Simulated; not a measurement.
# SrCrO3 (Pm-3m): from the listed cell to zero pressure, part 4 of 4

Where does the pressure of SrCrO3 (Pm-3m) vanish?

DFT PBE+U (U_eff = 3.7 eV on Cr 3d), scalar-relativistic, plane waves, PAW.

## 6. Volume adjusted, run 5

The input, input.yaml:

```yaml
crystal:
  lattice:
    - [3.8521517868, 0.0, 0.0]
    - [0.0, 3.8521517868, 0.0]
    - [0.0, 0.0, 3.8521517868]
  atoms:
    - { symbol: Sr, position: [0.5, 0.5, 0.5] }
    - { symbol: Cr, position: [0.0, 0.0, 0.0], spin: 2.14 }
    - { symbol: O, position: [0.5, 0.0, 0.0] }
    - { symbol: O, position: [0.0, 0.5, 0.0] }
    - { symbol: O, position: [0.0, 0.0, 0.5] }
basis:
  ecutwfc: 300
  ecutrho_ratio: 4
kpoints:
  mp_grid: { grid: [4, 4, 4] }
hamiltonian:
  xc: pbe
  hubbard:
    sites:
      - { species: Cr, l: d, u_eff: 3.7, starting_ns: start.occupation_matrices }
    ns_hold: { iters: 6 }
scf:
  occupations: { method: gaussian, width: 0.05 }
  lower_state_search: "off"
output:
  forces: true
  stress: true
  eigenvalues: true
  populations: true
  hubbard: { sites: [{ species: Cr, l: d }] }
magnetization:
  spin_polarized: true
```

start.occupation_matrices holds the open shells' occupation matrices from the neighbouring geometry.

The run is started by

```bash
$ dft run input.yaml --threads 2 --pin off --max-ram 5120MiB --backend cpu --events-out ev --progress --plain --runs-dir out
```

Standard output:

```text
Warning: basis.ecutwfc = 300 eV is below the records' recommended 420 eV, and the density's cutoff is lower with it unless basis.ecutrho_ratio is high enough to keep the records' density cutoff: compare with a run at a higher cutoff
Warning: basis.ecutrho_ratio = 4 (ecutrho = 1200 eV) is below the records' recommended 1680 eV
Warning: RAYON_NUM_THREADS=2 ignored (pool sized by the plan → 2); use --threads N
Sr: projections on atomic orbitals take those of the free atom [Ar 3d10] 4s2 4p6 5s2, of charge +0.00 (hamiltonian.pseudopotentials.projection_atoms); the dataset's partial waves leave at most 2.8e-6 of an orbital's norm unspanned inside its sphere
Cr: projections on atomic orbitals take those of the free atom [Ne] 3s2 3p6 3d5 4s1, of charge +0.00 (hamiltonian.pseudopotentials.projection_atoms); the dataset's partial waves leave at most 7.0e-7 of an orbital's norm unspanned inside its sphere
O: projections on atomic orbitals take those of the free atom [He] 2s2 2p4, of charge +0.00 (hamiltonian.pseudopotentials.projection_atoms); the dataset's partial waves leave at most 1.9e-8 of an orbital's norm unspanned inside its sphere
hamiltonian.hubbard.sites[].starting_ns: atoms 1 take their starting occupation matrices from start.occupation_matrices, whose run converged (SHA-256 )
Engine: dft, aarch64-unknown-linux-gnu
Pseudopotentials: kind: paw
Pseudopotential: Sr, paw, valence charge 10, recommended cutoff 420 eV (normal), Sr.paw
Pseudopotential: Cr, paw, valence charge 14, recommended cutoff 420 eV (normal), Cr.paw
Pseudopotential: O, paw, valence charge 6, recommended cutoff 420 eV (normal), O.paw
Functional definition: PBE
  parameter kappa = 0.804
  parameter beta = 0.06672455060314922
  exchange = pbe_x(kappa = kappa, mu = beta*pi^2/3)
  correlation = pbe_c(beta = beta)
Crystal: 5 atoms, lattice volume = 57.162 Å³
Basis set: ecut = 300 eV, 691 PW (Γ), exchange–correlation on 48×48×48 points (8 copies of the dense FFT grid, shifted against one another)
Bands: 28, of which v1, the nominal top of the filled ones, is band 21 counted from 1 (20 counted from 0)
Symmetry: 48 space group operations
Space group: Pm-3m (ITA 221), of the structure as read, at distance tolerance 3.9e-5 Å
Magnetic group: BNS 221.92 (UNI 1594), of the structure as read, at distance tolerance 3.9e-5 Å
k-points: 10 of 64
Non-local potential: Sr, projectors of the file, l = 0: 3, l = 1: 2, l = 2: 2
Non-local potential: Cr, projectors of the file, l = 0: 3, l = 1: 2, l = 2: 3, l = 3: 1
Non-local potential: O, projectors of the file, l = 0: 2, l = 1: 2, l = 2: 1
PAW form: soft (Blöchl's): semilocal exchange-correlation on the pseudo side does not see the compensation charge
PAW one-centre angular grid: Sr, 110 points (default); XC on 64 Gauss nodes
PAW one-centre angular grid: Cr, 590 points (default); XC on 64 Gauss nodes
PAW one-centre angular grid: O, 110 points (default); XC on 64 Gauss nodes
Initial density: superposition of atomic densities (chi_scale 0.1, normalization cell, long waves kept (reshape's long-wave potential 0.00 eV rms))
Starting moments: Σ|m| = 2.14 μB on 1 of 5 sites
Initial wavefunctions: pseudopotential atomic-orbital guess
Functional: x = pbe(κ = 0.804, μ = 0.2195149727645171), c = pbe(β = 0.06672455060314922)
SCF iter   1: F=—  HF=-8625.472419 eV  |F-HF|=—  |Δ(HF+E_count)|=         —  Δρ=6.96e-2 (↑6.96e-2 ↓5.03e-2)  dr2=9.41e0  dr2_m=2.26e-1  M=2.000 μB ∫|m|=2.180 μB  β_m=0.30  ethr=3.10e-3  ⟨swp⟩=6.6  Hψ=2594  notcnv=0
preconditioner: auto → Kerker (q_TF=auto, 2.592 Å⁻¹)  [metal: Δε(μ)=0.020 eV  Ē_g=13.733 eV  σ=0.050 eV  W_gap=0.22  n_scr=18 (ndim 8)  ℏωp=27.8 eV  f_vac=0.000  D(μ)=5.14/eV (n_scr^D=80)]
spin=Collinear: Kerker preconditioning applied to the charge; magnetization (m = ρ↑ − ρ↓) channel mixes plain (no charge-response kernel on spin).
SCF iter   2: F=—  HF=-8624.201989 eV  |F-HF|=—  |Δ(HF+E_count)|=    1.27e0  Δρ=3.26e-2 (↑3.26e-2 ↓3.14e-2)  dr2=2.56e0  dr2_m=9.41e-2  M=2.000 μB ∫|m|=2.378 μB  β_m=1.00  ethr=3.10e-3  ⟨swp⟩=2.5  Hψ=1233  notcnv=0  defer=38
SCF iter   3: F=—  HF=-8623.906437 eV  |F-HF|=—  |Δ(HF+E_count)|=   2.96e-1  Δρ=2.20e-2 (↑2.20e-2 ↓1.54e-2)  dr2=6.32e-1  dr2_m=3.72e-2  M=2.000 μB ∫|m|=2.626 μB  β_m=1.00  ethr=3.10e-3  ⟨swp⟩=2.8  Hψ=946  notcnv=0  defer=38
SCF iter   4: F=—  HF=-8623.788415 eV  |F-HF|=—  |Δ(HF+E_count)|=   1.18e-1  Δρ=1.35e-2 (↑1.35e-2 ↓1.09e-2)  dr2=4.54e-1  dr2_m=2.64e-3  M=2.000 μB ∫|m|=2.596 μB  β_m=0.30  ethr=1.50e-3  ⟨swp⟩=3.0  Hψ=1074  notcnv=0  defer=39
SCF iter   5: F=—  HF=-8623.951759 eV  |F-HF|=—  |Δ(HF+E_count)|=   1.63e-1  Δρ=4.33e-2 (↑4.33e-2 ↓1.68e-2)  dr2=2.12e0  dr2_m=9.73e-2  M=2.032 μB ∫|m|=2.980 μB  β_m=1.00  ethr=1.08e-3  ⟨swp⟩=2.8  Hψ=1158  notcnv=0  defer=42
SCF iter   6: F=—  HF=-8623.794837 eV  |F-HF|=—  |Δ(HF+E_count)|=   1.57e-1  Δρ=2.28e-2 (↑2.28e-2 ↓3.88e-3)  dr2=3.54e-1  dr2_m=5.52e-2  M=2.000 μB ∫|m|=2.657 μB  β_m=0.30  ethr=1.08e-3  ⟨swp⟩=2.5  Hψ=1163  notcnv=0  defer=44
SCF iter   7: F=—  HF=-8623.756255 eV  |F-HF|=—  |Δ(HF+E_count)|=   3.86e-2  Δρ=4.75e-3 (↑2.58e-3 ↓4.75e-3)  dr2=8.73e-3  dr2_m=5.49e-3  M=2.000 μB ∫|m|=2.751 μB  β_m=1.00  ethr=8.44e-4  ⟨swp⟩=2.0  Hψ=777  notcnv=0  defer=46
Mixer restart at iter 7: flushing history
SCF iter   8: F=—  HF=-8623.770175 eV  |F-HF|=—  |Δ(HF+E_count)|=         —  Δρ=1.27e-3 (↑1.02e-3 ↓1.27e-3)  dr2=2.63e-3  dr2_m=1.30e-5  M=2.000 μB ∫|m|=2.744 μB  β_m=0.30  ethr=2.08e-5  ⟨swp⟩=1.5  Hψ=675  notcnv=0  defer=45
SCF iter   9: F=—  HF=-8623.772196 eV  |F-HF|=—  |Δ(HF+E_count)|=   2.02e-3  Δρ=4.57e-4 (↑4.57e-4 ↓3.74e-4)  dr2=1.27e-4  dr2_m=5.19e-5  M=2.000 μB ∫|m|=2.739 μB  β_m=0.30  ethr=6.26e-6  ⟨swp⟩=2.3  Hψ=784  notcnv=0  defer=45
Mixer restart at iter 9: flushing history
spin-set hold released at iteration 9 (site moments contracting): the magnetisation degrees of freedom join the quasi-Newton model from the next iteration; the mixer history was flushed
SCF iter  10: F=—  HF=-8623.773446 eV  |F-HF|=—  |Δ(HF+E_count)|=   1.25e-3  Δρ=3.35e-4 (↑3.35e-4 ↓2.55e-4)  dr2=9.03e-5  dr2_m=2.19e-5  M=2.000 μB ∫|m|=2.740 μB  β_m=0.65  ethr=3.03e-7  ⟨swp⟩=1.2  Hψ=600  notcnv=0  defer=45
SCF iter  11: F=—  HF=-8623.774716 eV  |F-HF|=—  |Δ(HF+E_count)|=   1.27e-3  Δρ=2.26e-4 (↑2.26e-4 ↓7.34e-5)  dr2=3.86e-5  dr2_m=5.72e-6  M=2.000 μB ∫|m|=2.744 μB  β_m=0.64  ethr=2.15e-7  ⟨swp⟩=2.0  Hψ=958  notcnv=0  defer=45
SCF iter  12: F=—  HF=-8623.774715 eV  |F-HF|=—  |Δ(HF+E_count)|=   1.24e-6  Δρ=7.79e-5 (↑5.53e-5 ↓7.79e-5)  dr2=1.06e-5  dr2_m=9.94e-7  M=2.000 μB ∫|m|=2.743 μB  β_m=0.80  ethr=9.19e-8  ⟨swp⟩=2.4  Hψ=816  notcnv=0  defer=45
SCF iter  13: F=—  HF=-8623.774716 eV  |F-HF|=—  |Δ(HF+E_count)|=   1.53e-6  Δρ=3.02e-5 (↑3.02e-5 ↓2.83e-5)  dr2=1.71e-6  dr2_m=1.56e-7  M=2.000 μB ∫|m|=2.744 μB  β_m=0.90  ethr=2.52e-8  ⟨swp⟩=2.2  Hψ=749  notcnv=0  defer=45
SCF iter  14: F=—  HF=-8623.774716 eV  |F-HF|=—  |Δ(HF+E_count)|=   7.07e-9  Δρ=1.04e-5 (↑1.04e-5 ↓7.55e-6)  dr2=2.71e-7  dr2_m=4.17e-9  M=2.000 μB ∫|m|=2.744 μB  β_m=0.83  ethr=4.08e-9  ⟨swp⟩=2.0  Hψ=875  notcnv=0  defer=45
SCF iter  15: F=-8623.774716 eV  HF=-8623.774716 eV  |F-HF|=2.87e-8  |Δ(HF+E_count)|=   5.88e-8  Δρ=5.48e-6 (↑5.48e-6 ↓2.42e-6)  dr2=3.96e-8  dr2_m=3.00e-9  M=2.000 μB ∫|m|=2.744 μB  ethr=2.38e-10  ⟨swp⟩=10.5  Hψ=2314  notcnv=0
SCF 1 converged in 15 iterations: F = -8623.774716 eV  dr2 = 3.96e-8
SCF converged after 15 iterations
Magnetization: 2.0000 μB (22.0000 up, 20.0000 down)
Absolute magnetization: 2.7437 μB (∫|ρ↑−ρ↓|, with the PAW one-centre terms)
Spin contamination: 0.2506 ħ² per cell (⟨S²⟩ above its minimum at these occupations)
Per-site moments (μB) at R_I (Å): [(0.0017623892828806257, 1.1236015933750394), (1.9387873639655884, 0.7945063060275), (-0.11260805138340138, 0.7945063060275), (-0.11260805138340195, 0.7945063060275), (-0.11260805138340205, 0.7945063060275)]
Free energy (F): -8623.774716 eV
Harris-Foulkes:  -8623.774716 eV  (|F-HF|=2.87e-8)
Internal energy: -8623.769838 eV  (E = F + TS)
E sigma→0 (E₀):  -8623.772277 eV
Entropy (-TS):   -0.004878 eV (-0.976 meV/atom)
Fermi energy:    10.614496 eV
--- Per-component energies (eV) ---
  E_band       = -274.055824
  E_kinetic    = 1122.684593
  E_local      = -3176.074299  (includes V_loc(G=0)·N_el)
  E_nonlocal   = 417.211880
  E_hartree    = 1188.931469
  E_xc         = -538.449117
  E_vxc        = -628.042407  (∫ρ·V_xc dr)
  E_hubbard    = 2.957571  (on-site DFT+U / exact-exchange correction)
  E_vhub       = -2.135850  (the Hubbard potential's part of the band-sum identity)
  E_paw        = -4361.472720  (= ΣΔE_a)
  E_vpaw       = -385.599607  (= ΣTr[D̂ρ^β])
  E_aug_tail   = 0.029943  (compensation charges beyond the density's cutoff)
  E_ewald      = -3279.589157
  E_smearing   = -0.004878  (= −TS)
  E_closure    = -0.000000  (closes the sum)
  Σ components = -8623.774716   (vs F -8623.774716, Δ=0.00e0)
--- Specified on-site occupations, and those of the state reported ---
  electrons in the specified blocks: 4.3496 specified, 4.3518 found
  site 1 (l=d) ↓: largest change of an orbital's occupation 0.0010; electrons 1.0175 specified, 1.0222 found; spectral distance 0.0021
  site 1 (l=d) ↑: largest change of an orbital's occupation 0.0009; electrons 3.3321 specified, 3.3296 found; spectral distance 0.0016
--- Forces (eV/Å), atoms counted from 1 ---
  atom   1  Sr     0.00000000     0.00000000     0.00000000
  atom   2  Cr    -0.00000000     0.00000000     0.00000000
  atom   3  O      0.00000000    -0.00000000    -0.00000000
  atom   4  O      0.00000000    -0.00000000     0.00000000
  atom   5  O      0.00000000     0.00000000     0.00000000
  max |Σ_I F_I| component: 1.72e-29 eV/Å
--- Stress (GPa, compression-positive) ---
        0.098574       0.000000       0.000000
        0.000000       0.098574       0.000000
       -0.000000       0.000000       0.098574
  P = ⅓ Tr σ = 0.0986 GPa (0.986 kbar)
--- Band table (eV; the first three rows and the last of 20) ---
  k-point 0 ↑: bands = ["-62.8660", "-34.1271", "-34.1271", "-34.1271", "-22.1693", "-7.5215", "-6.1390", "-6.1390", "-4.1772", "-4.1772", "-4.1772", "6.8608", "6.8608", "6.8608", "7.6720", "7.6720", "7.6720", "9.2239", "9.2239", "9.2239", "9.9576", "9.9576", "9.9576", "11.8250", "11.8250", "15.9477", "15.9477", "16.9259"]
  k-point 1 ↑: bands = ["-62.8658", "-34.1321", "-34.1269", "-34.1269", "-22.1546", "-7.5356", "-6.2503", "-6.1191", "-4.1503", "-4.1503", "-3.8487", "6.0747", "6.6510", "6.6510", "7.1857", "7.1857", "7.7057", "8.5953", "8.7517", "9.5194", "9.5194", "10.3161", "10.3161", "11.8252", "13.2928", "16.9105", "16.9218", "18.3100"]
  k-point 2 ↑: bands = ["-62.8651", "-34.1360", "-34.1269", "-34.1269", "-22.1398", "-7.6124", "-6.2204", "-6.0995", "-4.1230", "-4.1230", "-3.5925", "5.3624", "6.4125", "6.4125", "6.8902", "6.8902", "7.7321", "7.8668", "8.3555", "9.4916", "9.4916", "10.8073", "10.8073", "11.8238", "14.1561", "17.9198", "18.1110", "18.6839"]
  k-point 9 ↓: bands = ["-60.3869", "-31.7201", "-31.7201", "-31.7201", "-22.0933", "-6.3439", "-6.3439", "-6.3439", "-4.4546", "-4.4546", "-4.4546", "4.7723", "6.1356", "6.1356", "6.8374", "6.8374", "6.8374", "10.2322", "10.2322", "10.2322", "14.7698", "14.7698", "14.7698", "17.1548", "17.1548", "17.5637", "17.5637", "17.5637"]
Occupation matrices written to <dir>
--- Löwdin populations: 5 sites ---
  site symbol       q [e]    m [muB]
     0     Sr      8.2581     0.0232
     1     Cr     12.7564     2.3187
     2      O      6.8823    -0.1324
     3      O      6.8823    -0.1324
     4      O      6.8823    -0.1324
  spilling = 0.008062 (of n_electrons = 42.000000)
--- Occupation matrices: 1 shell (run DFT+U table (all-electron-ortho-atomic); ε = 2.00e-2, under-converged) ---
  Cr1 d_3D: site group Oh (m-3m)
  Cr1 d_3D up     Tr n = 3.3296  λ = 0.365 0.365 0.866 0.866 0.866  [2× z2 0.50 (Eg 1.00) Eg(1.00) | 3× xz 0.33 (T2g 1.00) T2g(1.00)]
  Cr1 d_3D dn     Tr n = 1.0222  λ = 0.146 0.146 0.146 0.291 0.291  [3× xz 0.33 (T2g 1.00) T2g(1.00) | 2× z2 0.50 (Eg 1.00) Eg(1.00)]
  specified occupation → Cr1 d_3D up: matrix, ‖Δ‖_F = 0.0016, Tr Δ = +0.0025, displaced = 0.0015, d_λ = 0.0016; orbital distance = 0.0000
  specified occupation → Cr1 d_3D dn: matrix, ‖Δ‖_F = 0.0021, Tr Δ = -0.0047, displaced = 0.0024, d_λ = 0.0021; orbital distance = 0.0000
  Tr n, λ and their labels are of the run-group-symmetrised matrices; stabiliser: 48 of 96 elements of G0×{1,Θ} (closed), max defect 1.6e-15 at τ = 7.6e-3
```

It took 2.1 s on 2 threads of Arm Neoverse V1, shared host; peak memory 0.32 GiB.

Result: volume 11.432 Å³/atom, pressure 0.10 GPa, no gap, moments in the atoms' spheres Cr 1.94; O -0.11 μB.

## 7. The runs together

```
run  functional  volume (Å³/atom)  pressure (GPa)  energy from the first of its functional (meV/atom)  k mesh
  1         PBE            11.802           -4.23                                                 0.0   4×4×4
  2         PBE            11.802           -4.11                                                -2.3   6×6×6
  3         PBE            11.479           -0.29                                                -8.6   6×6×6
  4         PBE            11.479           -0.60                                               -14.7   4×4×4
  5         PBE            11.432            0.10                                               -11.5   4×4×4
```

## 8. Outcome

What follows sums up all 4 parts. Changes of volume or cell count from the first structure of part 1.

| quantity | value |
| --- | --- |
| volume | 11.432 Å³/atom |
| pressure | 0.10 GPa |
| conventional cell | a = 3.852 Å, b = 3.852 Å, c = 3.852 Å, α = 90.00°, β = 90.00°, γ = 90.00° |
| gap on the mesh | none (metal) |
| moments in the spheres | Cr 1.94; O -0.11 μB |

What this shows: The volume went from 11.80 to 11.43 Å³/atom (-3.1 %), where 0.10 GPa is left. Only the order of the starting moments is followed; others weren't tried in this session. Open d and f shells can converge to several self-consistent states; these numbers belong to the ones reached here.

These runs use a low cutoff (300 eV) and a coarse mesh on purpose, to show what cheap settings give: their numbers aren't properties of the material.
